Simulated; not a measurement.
# GdPd3 (Pm-3m): the volume at zero pressure

Where does the pressure of GdPd3 (Pm-3m) vanish?

Program: an electronic-structure code. Level of theory: DFT PBE+U (U_eff = 6 eV on Gd 4f), scalar-relativistic, plane waves, PAW. These are calculated values, not measurements.

These runs use a low cutoff (300 eV) and a coarse mesh on purpose, to show what cheap settings give: their numbers aren't properties of the material.

## 1. The starting structure

The structure is cubic, space group Pm-3m (No. 221). The conventional cell has a = 4.080 Å, b = 4.080 Å, c = 4.080 Å, α = 90.00°, β = 90.00°, γ = 90.00°. Gd (site symmetry m-3m) has 12 Pd at 2.88 Å as nearest neighbours. Pd (site symmetry 4/mmm) has 4 Gd at 2.88 Å and 8 Pd at 2.88 Å as nearest neighbours.

Structure file:

```xyz
4
Lattice="4.0800 0.0000 0.0000 0.0000 4.0800 0.0000 0.0000 0.0000 4.0800" Properties=species:S:1:pos:R:3 pbc="T T T"
Gd    0.0000    0.0000    0.0000
Pd    0.0000    2.0400    2.0400
Pd    2.0400    0.0000    2.0400
Pd    2.0400    2.0400    0.0000
```

The moments start at Gd 7.00 μB.

## 2. First run, at the start cell

The input, input.yaml:

```yaml
crystal:
  lattice:
    - [4.08, 0.0, 0.0]
    - [0.0, 4.08, 0.0]
    - [0.0, 0.0, 4.08]
  atoms:
    - { symbol: Gd, position: [0.0, 0.0, 0.0], spin: 7.0 }
    - { symbol: Pd, position: [0.0, 0.5, 0.5] }
    - { symbol: Pd, position: [0.5, 0.0, 0.5] }
    - { symbol: Pd, position: [0.5, 0.5, 0.0] }
basis:
  ecutwfc: 300
  ecutrho_ratio: 4
kpoints:
  mp_grid: { grid: [4, 4, 4] }
hamiltonian:
  xc: pbe
  hubbard: { sites: [{ species: Gd, l: f, u_eff: 6.0 }] }
scf:
  occupations: { method: gaussian, width: 0.05 }
output:
  forces: true
  stress: true
  eigenvalues: true
  populations: true
  hubbard: { sites: [{ species: Gd, l: f }] }
magnetization:
  spin_polarized: true
```

Run with:

```sh
$ dft run input.yaml --threads 2 --pin off --max-ram 5120MiB --backend cpu --events-out ev --progress --plain --runs-dir out
```

What it wrote:

```text
Warning: basis.ecutwfc = 300 eV is below the records' recommended 420 eV, and the density's cutoff is lower with it unless basis.ecutrho_ratio is high enough to keep the records' density cutoff: compare with a run at a higher cutoff
Warning: basis.ecutrho_ratio = 4 (ecutrho = 1200 eV) is below the records' recommended 1680 eV
Warning: RAYON_NUM_THREADS=2 ignored (pool sized by the plan → 2); use --threads N
Gd: projections on atomic orbitals take those of the free atom [Kr 4d10] 4f7 5s2 5p6 5d1 6s2, of charge +0.00 (hamiltonian.pseudopotentials.projection_atoms); the dataset's partial waves leave at most 2.5e-4 of an orbital's norm unspanned inside its sphere
Pd: projections on atomic orbitals take those of the free atom [Ar 3d10] 4s2 4p6 4d10, of charge +0.00 (hamiltonian.pseudopotentials.projection_atoms); the dataset's partial waves leave at most 1.0e-5 of an orbital's norm unspanned inside its sphere
Engine: dft, aarch64-unknown-linux-gnu
Pseudopotentials: kind: paw
Pseudopotential: Gd, paw, valence charge 18, recommended cutoff 420 eV (normal), Gd.paw
Pseudopotential: Pd, paw, valence charge 18, recommended cutoff 420 eV (normal), Pd.paw
Functional definition: PBE
  parameter kappa = 0.804
  parameter beta = 0.06672455060314922
  exchange = pbe_x(kappa = kappa, mu = beta*pi^2/3)
  correlation = pbe_c(beta = beta)
Crystal: 4 atoms, lattice volume = 67.917 Å³
Basis set: ecut = 300 eV, 799 PW (Γ), exchange–correlation on 48×48×48 points (8 copies of the dense FFT grid, shifted against one another)
Bands: 48, of which v1, the nominal top of the filled ones, is band 36 counted from 1 (35 counted from 0)
Symmetry: 48 space group operations
Space group: Pm-3m (ITA 221), of the structure as read, at distance tolerance 4.1e-5 Å
Magnetic group: BNS 221.92 (UNI 1594), of the structure as read, at distance tolerance 4.1e-5 Å
k-points: 10 of 64
Non-local potential: Gd, projectors of the file, l = 0: 3, l = 1: 2, l = 2: 2, l = 3: 3
Non-local potential: Pd, projectors of the file, l = 0: 2, l = 1: 2, l = 2: 2, l = 3: 1
PAW form: soft (Blöchl's): semilocal exchange-correlation on the pseudo side does not see the compensation charge
PAW one-centre angular grid: Gd, 590 points (default); XC on 64 Gauss nodes
PAW one-centre angular grid: Pd, 590 points (default); XC on 64 Gauss nodes
Initial density: superposition of atomic densities (chi_scale 0.1, normalization cell, long waves kept (reshape's long-wave potential 0.00 eV rms))
Starting moments: Σ|m| = 7 μB on 1 of 4 sites
Initial wavefunctions: pseudopotential atomic-orbital guess
Functional: x = pbe(κ = 0.804, μ = 0.2195149727645171), c = pbe(β = 0.06672455060314922)
SCF iter   1: F=—  HF=-30269.550113 eV  |F-HF|=—  |Δ(HF+E_count)|=         —  Δρ=1.74e-1 (↑1.74e-1 ↓1.64e-1)  dr2=1.26e2  dr2_m=1.36e-1  M=7.112 μB ∫|m|=7.400 μB  β_m=0.30  ethr=3.10e-3  ⟨swp⟩=5.8  Hψ=3051  notcnv=0
Mixer restart at iter 1: flushing history
preconditioner: auto → Kerker (q_TF=auto, 2.755 Å⁻¹)  [metal: Δε(μ)=0.021 eV  Ē_g=9.470 eV  σ=0.050 eV  W_gap=0.24  n_scr=26 (ndim 8)  ℏωp=30.6 eV  f_vac=0.000  D(μ)=5.68/eV (n_scr^D=80)]
spin=Collinear: Kerker preconditioning applied to the charge; magnetization (m = ρ↑ − ρ↓) channel mixes plain (no charge-response kernel on spin).
SCF iter   2: F=—  HF=-30253.702937 eV  |F-HF|=—  |Δ(HF+E_count)|=    1.58e1  Δρ=4.90e-2 (↑4.67e-2 ↓4.90e-2)  dr2=9.67e0  dr2_m=1.36e-1  M=7.071 μB ∫|m|=7.159 μB  β_m=0.35  ethr=3.10e-3  ⟨swp⟩=3.2  Hψ=2198  notcnv=0  defer=54
SCF iter   3: F=—  HF=-30252.480446 eV  |F-HF|=—  |Δ(HF+E_count)|=    1.22e0  Δρ=2.30e-2 (↑1.81e-2 ↓2.30e-2)  dr2=5.22e-1  dr2_m=1.10e-1  M=7.094 μB ∫|m|=7.184 μB  β_m=0.55  ethr=3.10e-3  ⟨swp⟩=2.3  Hψ=1719  notcnv=0  defer=56
SCF iter   4: F=—  HF=-30252.910745 eV  |F-HF|=—  |Δ(HF+E_count)|=   4.30e-1  Δρ=1.11e-2 (↑5.97e-3 ↓1.11e-2)  dr2=9.87e-2  dr2_m=2.50e-2  M=7.094 μB ∫|m|=7.256 μB  β_m=0.70  ethr=7.25e-4  ⟨swp⟩=2.5  Hψ=1718  notcnv=0  defer=56
SCF iter   5: F=—  HF=-30253.071646 eV  |F-HF|=—  |Δ(HF+E_count)|=   1.61e-1  Δρ=1.92e-3 (↑1.92e-3 ↓1.75e-3)  dr2=9.81e-3  dr2_m=8.50e-5  M=7.094 μB ∫|m|=7.298 μB  β_m=0.83  ethr=1.37e-4  ⟨swp⟩=2.5  Hψ=1709  notcnv=0  defer=56
SCF iter   6: F=—  HF=-30253.068262 eV  |F-HF|=—  |Δ(HF+E_count)|=   3.38e-3  Δρ=8.30e-4 (↑5.68e-4 ↓8.30e-4)  dr2=1.84e-3  dr2_m=2.43e-5  M=7.094 μB ∫|m|=7.300 μB  β_m=0.92  ethr=1.36e-5  ⟨swp⟩=2.0  Hψ=1445  notcnv=0  defer=56
SCF iter   7: F=—  HF=-30253.067824 eV  |F-HF|=—  |Δ(HF+E_count)|=   4.39e-4  Δρ=3.20e-4 (↑2.93e-4 ↓3.20e-4)  dr2=2.26e-4  dr2_m=3.69e-6  M=7.094 μB ∫|m|=7.303 μB  β_m=0.96  ethr=2.55e-6  ⟨swp⟩=2.0  Hψ=1473  notcnv=0  defer=56
SCF iter   8: F=—  HF=-30253.067804 eV  |F-HF|=—  |Δ(HF+E_count)|=   1.94e-5  Δρ=1.23e-4 (↑7.72e-5 ↓1.23e-4)  dr2=2.04e-5  dr2_m=1.39e-6  M=7.094 μB ∫|m|=7.302 μB  β_m=0.98  ethr=3.14e-7  ⟨swp⟩=2.2  Hψ=1434  notcnv=0  defer=56
SCF iter   9: F=—  HF=-30253.067803 eV  |F-HF|=—  |Δ(HF+E_count)|=   1.19e-6  Δρ=2.74e-5 (↑1.85e-5 ↓2.74e-5)  dr2=1.43e-6  dr2_m=8.97e-8  M=7.094 μB ∫|m|=7.301 μB  β_m=0.99  ethr=2.83e-8  ⟨swp⟩=2.2  Hψ=1339  notcnv=0  defer=56
SCF iter  10: F=—  HF=-30253.067803 eV  |F-HF|=—  |Δ(HF+E_count)|=   6.51e-8  Δρ=5.03e-6 (↑4.86e-6 ↓5.03e-6)  dr2=6.35e-8  dr2_m=2.23e-9  M=7.094 μB ∫|m|=7.301 μB  β_m=0.99  ethr=1.99e-9  ⟨swp⟩=2.1  Hψ=1442  notcnv=0  defer=56
SCF iter  11: F=-30253.067803 eV  HF=-30253.067803 eV  |F-HF|=5.32e-9  |Δ(HF+E_count)|=   1.60e-8  Δρ=1.95e-6 (↑1.51e-6 ↓1.95e-6)  dr2=1.11e-8  dr2_m=8.57e-11  M=7.094 μB ∫|m|=7.301 μB  ethr=8.82e-11  ⟨swp⟩=8.4  Hψ=3572  notcnv=0
SCF 1 converged in 11 iterations: F = -30253.067803 eV  dr2 = 1.11e-8
SCF converged after 11 iterations
Magnetization: 7.0937 μB (39.5469 up, 32.4531 down)
Absolute magnetization: 7.3013 μB (∫|ρ↑−ρ↓|, with the PAW one-centre terms)
Spin contamination: 0.0148 ħ² per cell (⟨S²⟩ above its minimum at these occupations)
Per-site moments (μB) at R_I (Å): [(7.027547816524932, 1.1900607127369596), (-0.027923366595430526, 1.1900607127369596), (-0.027923366595430623, 1.1900607127369596), (-0.027923366595430828, 1.1900607127369596)]
Free energy (F): -30253.067803 eV
Harris-Foulkes:  -30253.067803 eV  (|F-HF|=5.32e-9)
Internal energy: -30253.066536 eV  (E = F + TS)
E sigma→0 (E₀):  -30253.067170 eV
Entropy (-TS):   -0.001267 eV (-0.317 meV/atom)
Fermi energy:    19.232804 eV
--- Per-component energies (eV) ---
  E_band       = -382.711449
  E_kinetic    = 1966.382512
  E_local      = -7174.789034  (includes V_loc(G=0)·N_el)
  E_nonlocal   = 933.705624
  E_hartree    = 2956.376537
  E_xc         = -746.540027
  E_vxc        = -897.245037  (∫ρ·V_xc dr)
  E_hubbard    = 0.138175  (on-site DFT+U / exact-exchange correction)
  E_vhub       = -20.848562  (the Hubbard potential's part of the band-sum identity)
  E_paw        = -17702.753324  (= ΣΔE_a)
  E_vpaw       = -1102.675292  (= ΣTr[D̂ρ^β])
  E_aug_tail   = 0.004106  (compensation charges beyond the density's cutoff)
  E_ewald      = -10485.591104
  E_smearing   = -0.001267  (= −TS)
  E_closure    = -0.000000  (closes the sum)
  Σ components = -30253.067803   (vs F -30253.067803, Δ=0.00e0)
--- Forces (eV/Å), atoms counted from 1 ---
  atom   1  Gd    -0.00000000     0.00000000    -0.00000000
  atom   2  Pd     0.00000000    -0.00000000    -0.00000000
  atom   3  Pd     0.00000000    -0.00000000    -0.00000000
  atom   4  Pd     0.00000000     0.00000000     0.00000000
  max |Σ_I F_I| component: 7.36e-29 eV/Å
--- Stress (GPa, compression-positive) ---
        7.322132       0.000000       0.000000
        0.000000       7.322132       0.000000
        0.000000       0.000000       7.322132
  P = ⅓ Tr σ = 7.3221 GPa (73.221 kbar)
--- Band table (eV; the first three rows and the last of 20) ---
  k-point 0 ↑: bands = ["-65.0820", "-65.0540", "-65.0540", "-30.8884", "-30.8884", "-30.8884", "-30.8265", "-30.8265", "-30.8265", "-30.6515", "-30.6515", "-30.6515", "-25.5907", "-2.9756", "-2.9756", "-2.9756", "11.5493", "11.5493", "11.5493", "11.5713", "11.5713", "11.5713", "11.5800", "12.5557", "13.9608", "13.9608", "14.4128", "14.5004", "14.5004", "14.5004", "16.5803", "16.5803", "16.5803", "17.8839", "17.8839", "18.3916", "18.8496", "18.8496", "18.8496", "22.4316", "22.4316", "22.7359", "22.7359", "22.7359", "24.9108", "24.9108", "24.9108", "29.7912"]
  k-point 1 ↑: bands = ["-65.0785", "-65.0576", "-65.0542", "-30.8766", "-30.8766", "-30.8749", "-30.8309", "-30.8309", "-30.8280", "-30.6700", "-30.6585", "-30.6585", "-25.5842", "-3.0665", "-2.9849", "-2.9849", "11.5290", "11.5310", "11.5472", "11.5472", "11.5539", "11.5704", "11.5704", "13.3222", "14.4307", "14.4497", "14.7750", "14.7753", "14.9448", "14.9448", "16.2695", "16.8223", "16.8223", "17.5473", "17.8696", "17.8696", "17.9004", "18.0519", "18.8468", "19.7222", "21.8571", "21.8571", "22.0269", "23.4086", "24.7502", "26.0721", "26.0721", "27.8785"]
  k-point 2 ↑: bands = ["-65.0730", "-65.0634", "-65.0543", "-30.8605", "-30.8605", "-30.8598", "-30.8391", "-30.8391", "-30.8254", "-30.6898", "-30.6682", "-30.6682", "-25.5778", "-3.1545", "-2.9946", "-2.9946", "11.4935", "11.4970", "11.5365", "11.5430", "11.5430", "11.5773", "11.5773", "14.7078", "14.7740", "15.1529", "15.2464", "15.2880", "15.7100", "16.0663", "16.0663", "16.2260", "16.2260", "17.2917", "17.2917", "17.3001", "17.3438", "17.4484", "18.0384", "18.8494", "20.9215", "20.9215", "21.5970", "23.1378", "24.6090", "27.0983", "28.1891", "28.1891"]
  k-point 9 ↓: bands = ["-65.0919", "-65.0919", "-65.0919", "-30.9449", "-30.9449", "-30.9449", "-30.8614", "-30.7972", "-30.7972", "-30.7972", "-30.6495", "-30.6495", "-22.4405", "-0.8409", "-0.8409", "-0.8409", "14.2745", "14.2745", "14.2745", "14.6881", "16.0622", "16.0622", "16.0622", "16.7223", "16.7223", "16.7223", "16.9064", "16.9064", "18.4925", "18.4925", "18.4925", "19.6048", "21.3982", "21.3982", "21.3982", "21.7621", "21.7621", "21.7621", "22.7605", "22.7605", "22.7605", "22.8440", "22.8440", "22.8440", "22.9050", "25.5807", "25.5807", "29.5716"]
Occupation matrices written to <dir>
--- Löwdin populations: 4 sites ---
  site symbol       q [e]    m [muB]
     0     Gd     19.0616     7.1677
     1     Pd     17.3868    -0.0261
     2     Pd     17.3868    -0.0261
     3     Pd     17.3868    -0.0261
  spilling = 0.010805 (of n_electrons = 72.000000)
--- Occupation matrices: 1 shell (run DFT+U table (all-electron-ortho-atomic); ε = 4.71e-4) ---
  Gd0 f_4F: site group Oh (m-3m)
  Gd0 f_4F up     Tr n = 6.9976  λ = 1.000 1.000 1.000 1.000 1.000 1.000 1.000  [7× z3 0.14 (T1u 0.43) T1u(0.43)]
  Gd0 f_4F dn     Tr n = 0.0440  λ = 0.005 0.005 0.005 0.006 0.008 0.008 0.008  [3× z3 0.33 (T1u 1.00) T1u(1.00) | xyz 1.00 (A2u 1.00) A2u(1.00) | 3× z(x2-y2) 0.33 (T2u 1.00) T2u(1.00)]
  Tr n, λ and their labels are of the run-group-symmetrised matrices; stabiliser: 48 of 96 elements of G0×{1,Θ} (closed), max defect 3.9e-15 at τ = 1.0e-4
```

It took 3.5 s on 2 threads of Arm Neoverse V1, shared host; peak memory 0.42 GiB.

This gives: volume 16.979 Å³/atom, pressure 7.32 GPa, no gap, moments in the atoms' spheres Gd 7.03 μB.

## 3. The same volume, run 2

Edit input.yaml of step 2 so:

```diff
@@ -14,3 +14,3 @@
 kpoints:
-  mp_grid: { grid: [4, 4, 4] }
+  mp_grid: { grid: [6, 6, 6] }
 hamiltonian:
@@ -20,2 +20,3 @@
   occupations: { method: gaussian, width: 0.05 }
+  lower_state_search: "off"
 output:
@@ -28 +29,7 @@
   spin_polarized: true
+checkpoint:
+  read: start.run
+  write: ck
+  compress: false
+  write_wavefunctions: false
+  write_every: 100000
```

start.run holds the state that an earlier run reached from these same starting moments.

Run with:

```sh
$ dft run input.yaml --threads 2 --pin off --max-ram 5120MiB --backend cpu --events-out ev --progress --plain --runs-dir out
```

What it wrote:

```text
Warning: basis.ecutwfc = 300 eV is below the records' recommended 420 eV, and the density's cutoff is lower with it unless basis.ecutrho_ratio is high enough to keep the records' density cutoff: compare with a run at a higher cutoff
Warning: basis.ecutrho_ratio = 4 (ecutrho = 1200 eV) is below the records' recommended 1680 eV
Warning: RAYON_NUM_THREADS=2 ignored (pool sized by the plan → 2); use --threads N
Gd: projections on atomic orbitals take those of the free atom [Kr 4d10] 4f7 5s2 5p6 5d1 6s2, of charge +0.00 (hamiltonian.pseudopotentials.projection_atoms); the dataset's partial waves leave at most 2.5e-4 of an orbital's norm unspanned inside its sphere
Pd: projections on atomic orbitals take those of the free atom [Ar 3d10] 4s2 4p6 4d10, of charge +0.00 (hamiltonian.pseudopotentials.projection_atoms); the dataset's partial waves leave at most 1.0e-5 of an orbital's norm unspanned inside its sphere
[... 9 set-up lines as earlier in the session ...]
Crystal: 4 atoms, lattice volume = 67.917 Å³
Basis set: ecut = 300 eV, 799 PW (Γ), exchange–correlation on 48×48×48 points (8 copies of the dense FFT grid, shifted against one another)
Bands: 48, of which v1, the nominal top of the filled ones, is band 36 counted from 1 (35 counted from 0)
[... 2 set-up lines as earlier in the session ...]
Magnetic group: BNS 221.92 (UNI 1594), of the structure as read, at distance tolerance 4.1e-5 Å
k-points: 20 of 216
[... 5 set-up lines as earlier in the session ...]
Initial density: read from a saved state, or passed on in memory by an earlier SCF of this step, an earlier step, the calling program or the single point that the run made first
Stability of the state it starts from, as read at its close in the collinear treatment: not read negative (Ritz values of 1 − χ₀K, real part plus size of imaginary part, from 0.87 to 1.0, by its mixing steps under the symmetry group of the SCF that read it); its run was given moments
Starting moments: Σ|m| = 7 μB on 1 of 4 sites; this step starts from the density that it was given
[... 2 set-up lines as earlier in the session ...]
iter 1 solved again at ethr=4.42e-6 eV; its pass at ethr=3.10e-3 eV (dr2=3.19e-3 eV) is discarded
SCF iter   1: F=—  HF=-30252.987693 eV  |F-HF|=—  |Δ(HF+E_count)|=         —  Δρ=1.96e-3 (↑1.96e-3 ↓1.90e-3)  dr2=3.17e-3  dr2_m=1.50e-3  M=7.246 μB ∫|m|=7.356 μB  β_m=0.30  ethr=4.42e-6  ⟨swp⟩=2.3  Hψ=9776  notcnv=0
preconditioner: auto → Kerker (q_TF=auto, 2.755 Å⁻¹)  [metal: Δε(μ)=0.048 eV  Ē_g=10.336 eV  σ=0.050 eV  W_gap=0.49  n_scr=26 (ndim 8)  ℏωp=30.6 eV  f_vac=0.000  D(μ)=2.97/eV (n_scr^D=26)]
spin=Collinear: Kerker preconditioning applied to the charge; magnetization (m = ρ↑ − ρ↓) channel mixes plain (no charge-response kernel on spin).
SCF iter   2: F=—  HF=-30252.988088 eV  |F-HF|=—  |Δ(HF+E_count)|=   3.95e-4  Δρ=1.46e-3 (↑1.46e-3 ↓1.18e-3)  dr2=1.29e-3  dr2_m=7.94e-4  M=7.251 μB ∫|m|=7.361 μB  β_m=0.57  ethr=4.40e-6  ⟨swp⟩=1.1  Hψ=1923  notcnv=0
preconditioner: auto → Resta (q_TF=auto, 2.755 Å⁻¹)  ε∞=9.7  [insulator: Δε(μ)=0.052 eV  Ē_g=10.340 eV  σ=0.050 eV  W_gap=0.54  n_scr=26 (ndim 8)  ℏωp=30.6 eV  f_vac=0.000  D(μ)=2.88/eV (n_scr^D=26)  ε∞_Penn≈9.7]
spin=Collinear: Resta preconditioning applied to the charge; magnetization (m = ρ↑ − ρ↓) channel mixes plain (no charge-response kernel on spin).
SCF iter   3: F=—  HF=-30252.988786 eV  |F-HF|=—  |Δ(HF+E_count)|=   6.98e-4  Δρ=5.40e-4 (↑5.40e-4 ↓4.33e-4)  dr2=4.53e-4  dr2_m=6.20e-5  M=7.267 μB ∫|m|=7.379 μB  β_m=0.61  ethr=1.79e-6  ⟨swp⟩=1.9  Hψ=2250  notcnv=0
SCF iter   4: F=—  HF=-30252.988805 eV  |F-HF|=—  |Δ(HF+E_count)|=   1.83e-5  Δρ=1.54e-4 (↑1.28e-4 ↓1.54e-4)  dr2=3.46e-5  dr2_m=6.63e-6  M=7.274 μB ∫|m|=7.388 μB  β_m=0.81  ethr=6.29e-7  ⟨swp⟩=2.2  Hψ=2648  notcnv=0
SCF iter   5: F=—  HF=-30252.988812 eV  |F-HF|=—  |Δ(HF+E_count)|=   7.57e-6  Δρ=4.97e-5 (↑4.97e-5 ↓4.80e-5)  dr2=2.88e-6  dr2_m=8.46e-7  M=7.273 μB ∫|m|=7.391 μB  β_m=0.70  ethr=4.80e-8  ⟨swp⟩=2.0  Hψ=2652  notcnv=0
SCF iter   6: F=-30252.988810 eV  HF=-30252.988810 eV  |F-HF|=9.64e-8  |Δ(HF+E_count)|=   1.74e-6  Δρ=1.41e-5 (↑1.41e-5 ↓1.12e-5)  dr2=4.88e-8  dr2_m=7.36e-8  M=7.273 μB ∫|m|=7.391 μB  ethr=1.39e-10  ⟨swp⟩=3.9  Hψ=8047  notcnv=0
SCF 1 converged in 6 iterations: F = -30252.988810 eV  dr2 = 4.88e-8
SCF converged after 6 iterations
Magnetization: 7.2730 μB (39.6365 up, 32.3635 down)
Absolute magnetization: 7.3942 μB (∫|ρ↑−ρ↓|, with the PAW one-centre terms)
Spin contamination: 0.0330 ħ² per cell (⟨S²⟩ above its minimum at these occupations)
Per-site moments (μB) at R_I (Å): [(7.0493242601066965, 1.1900607127369596), (0.0019238404006708416, 1.1900607127369596), (0.0019238404006708565, 1.1900607127369596), (0.001923840400671601, 1.1900607127369596)]
Free energy (F): -30252.988810 eV
Harris-Foulkes:  -30252.988810 eV  (|F-HF|=9.64e-8)
Internal energy: -30252.984984 eV  (E = F + TS)
E sigma→0 (E₀):  -30252.986897 eV
Entropy (-TS):   -0.003826 eV (-0.957 meV/atom)
Fermi energy:    18.849586 eV
--- Per-component energies (eV) ---
  E_band       = -383.634913
  E_kinetic    = 1966.032803
  E_local      = -7173.328122  (includes V_loc(G=0)·N_el)
  E_nonlocal   = 933.549388
  E_hartree    = 2955.300296
  E_xc         = -746.510472
  E_vxc        = -897.216278  (∫ρ·V_xc dr)
  E_hubbard    = 0.137685  (on-site DFT+U / exact-exchange correction)
  E_vhub       = -20.849794  (the Hubbard potential's part of the band-sum identity)
  E_paw        = -17702.579562  (= ΣΔE_a)
  E_vpaw       = -1102.433908  (= ΣTr[D̂ρ^β])
  E_aug_tail   = 0.004104  (compensation charges beyond the density's cutoff)
  E_ewald      = -10485.591104
  E_smearing   = -0.003826  (= −TS)
  E_closure    = -0.000000  (closes the sum)
  Σ components = -30252.988810   (vs F -30252.988810, Δ=0.00e0)
--- Forces (eV/Å), atoms counted from 1 ---
  atom   1  Gd    -0.00000000     0.00000000     0.00000000
  atom   2  Pd     0.00000000     0.00000000     0.00000000
  atom   3  Pd     0.00000000    -0.00000000     0.00000000
  atom   4  Pd     0.00000000     0.00000000    -0.00000000
  max |Σ_I F_I| component: 1.85e-28 eV/Å
--- Stress (GPa, compression-positive) ---
        7.102675       0.000000      -0.000000
       -0.000000       7.102675       0.000000
        0.000000       0.000000       7.102675
  P = ⅓ Tr σ = 7.1027 GPa (71.027 kbar)
--- Band table (eV; the first three rows and the last of 40) ---
  k-point 0 ↑: bands = ["-65.1154", "-65.0874", "-65.0874", "-30.9202", "-30.9202", "-30.9202", "-30.8587", "-30.8587", "-30.8587", "-30.6819", "-30.6819", "-30.6819", "-25.5893", "-2.9778", "-2.9778", "-2.9778", "11.5485", "11.5485", "11.5485", "11.5700", "11.5700", "11.5700", "11.5789", "12.5326", "13.9356", "13.9356", "14.3914", "14.4757", "14.4757", "14.4757", "16.5559", "16.5559", "16.5559", "17.8545", "17.8545", "18.3605", "18.8269", "18.8269", "18.8269", "22.4125", "22.4125", "22.7084", "22.7084", "22.7084", "24.8921", "24.8921", "24.8921", "29.7642"]
[... 3 lines left out ...]
Occupation matrices written to <dir>
--- Löwdin populations: 4 sites ---
  site symbol       q [e]    m [muB]
     0     Gd     19.0723     7.2698
     1     Pd     17.3761    -0.0150
     2     Pd     17.3761    -0.0150
     3     Pd     17.3761    -0.0150
  spilling = 0.011103 (of n_electrons = 72.000000)
--- Occupation matrices: 1 shell (run DFT+U table (all-electron-ortho-atomic); ε = 1.00e-3) ---
  Gd0 f_4F: site group Oh (m-3m)
  Gd0 f_4F up     Tr n = 6.9978  λ = 1.000 1.000 1.000 1.000 1.000 1.000 1.000  [7× z3 0.14 (T1u 0.43) T1u(0.43)]
  Gd0 f_4F dn     Tr n = 0.0440  λ = 0.005 0.005 0.005 0.007 0.008 0.008 0.008  [3× z3 0.33 (T1u 1.00) T1u(1.00) | xyz 1.00 (A2u 1.00) A2u(1.00) | 3× z(x2-y2) 0.33 (T2u 1.00) T2u(1.00)]
  Tr n, λ and their labels are of the run-group-symmetrised matrices; stabiliser: 48 of 96 elements of G0×{1,Θ} (closed), max defect 4.0e-15 at τ = 2.1e-4
```

It took 3.5 s on 2 threads of Arm Neoverse V1, shared host; peak memory 0.39 GiB.

In short: volume 16.979 Å³/atom, pressure 7.10 GPa, metallic, moments in the atoms' spheres Gd 7.05 μB.

[end of part 1 of 3]
